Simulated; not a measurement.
Program: an electronic-structure code.

Input file:

```yaml
crystal:
  lattice:
    - [6.788419, -2.727884, 0.0]
    - [6.788419, 2.727884, 0.0]
    - [0.0, 0.0, 5.463247]
  atoms:
    - { symbol: Sr, position: [0.6570308, 0.64266826, -0.0231299] }
    - { symbol: Sr, position: [0.14196395, 0.14935014, 0.49281338] }
    - { symbol: Sr, position: [0.35199199, 0.35780696, 0.01135206] }
    - { symbol: Sr, position: [0.85898875, 0.84218791, 0.49222216] }
    - { symbol: Cu, position: [0.00599301, -0.00575609, 0.00593926] }
    - { symbol: Cu, position: [0.49216596, 0.50016533, 0.49651761] }
    - { symbol: H, position: [1.0212704, 0.47636156, 0.23144763] }
    - { symbol: H, position: [0.50580169, 1.02046936, 0.7056713] }
    - { symbol: H, position: [-0.00687402, 0.52459577, 0.72445206] }
    - { symbol: H, position: [0.55215857, -0.04192787, 0.17976203] }
    - { symbol: H, position: [0.84045562, 0.95863742, 0.06644788] }
    - { symbol: H, position: [0.41663931, 0.29343518, 0.49778674] }
    - { symbol: H, position: [0.11488173, 0.12443973, -0.02006254] }
    - { symbol: H, position: [0.55058094, 0.66402705, 0.56879464] }
    - { symbol: H, position: [0.29673286, 0.75990186, 0.24856588] }
    - { symbol: H, position: [0.87018401, 0.14139459, 0.72689702] }
    - { symbol: H, position: [0.2368115, 0.79805329, 0.78388932] }
    - { symbol: H, position: [0.82805749, 0.16789372, 0.26017382] }
basis:
  ecutwfc: 420.0
kpoints:
  mp_grid: { grid: [2, 2, 2] }
hamiltonian:
  xc: pbesol
scf:
  occupations: { method: fermi_dirac, width: 0.05 }
  lower_state_search: "off"
  max_iter: 56
md:
  timestep: 3.0
  n_steps: 25
  ensemble: nvt_nose_hoover
  temperature: 2400.0
  initial_velocities: maxwell_boltzmann
  seed: 194366
  nose_hoover: { tau: 50.0, chain_length: 3 }
  dt: 0.5
```

Run as:

```bash
$ dft run input.yaml --threads 1 --pin off --max-ram 3072MiB --backend cpu --events-out ev --progress --plain --runs-dir out
```

Task: Does this input run?

Result: The program refused the input.

```
Error: YAML parse error: error: line 43 column 3: unknown field `dt`, expected one of timestep, n_steps, ensemble, temperature, temperature_schedule, friction, pressure, stress_2d, fix_cell, beads, quantum_up_to, nose_hoover, initial_velocities, initial_site_velocities, seed, constraints, density_extrapolation, masses
  --> <input>:43:3
   |
41 |   seed: 194366
42 |   nose_hoover: { tau: 50.0, chain_length: 3 }
43 |   dt: 0.5
   |   ^ unknown field `dt`, expected one of timestep, n_steps, ensemble, temperature, temperature_schedule, friction, pressure, stress_2d, fix_cell, beads, quantum_up_to, nose_hoover, initial_velocities, initial_site_velocities, seed, constraints, density_extrapolation, masses
44 | checkpoint: { write: ck, compress: false, write_wavefunctions: fals…
```

Run time: the PBEsol dynamics run behind this (18 atoms in its input) lasted 0.02 s of wall time on one thread of Arm Neoverse V1. The host was shared, so the time is rough. The program was a development build.
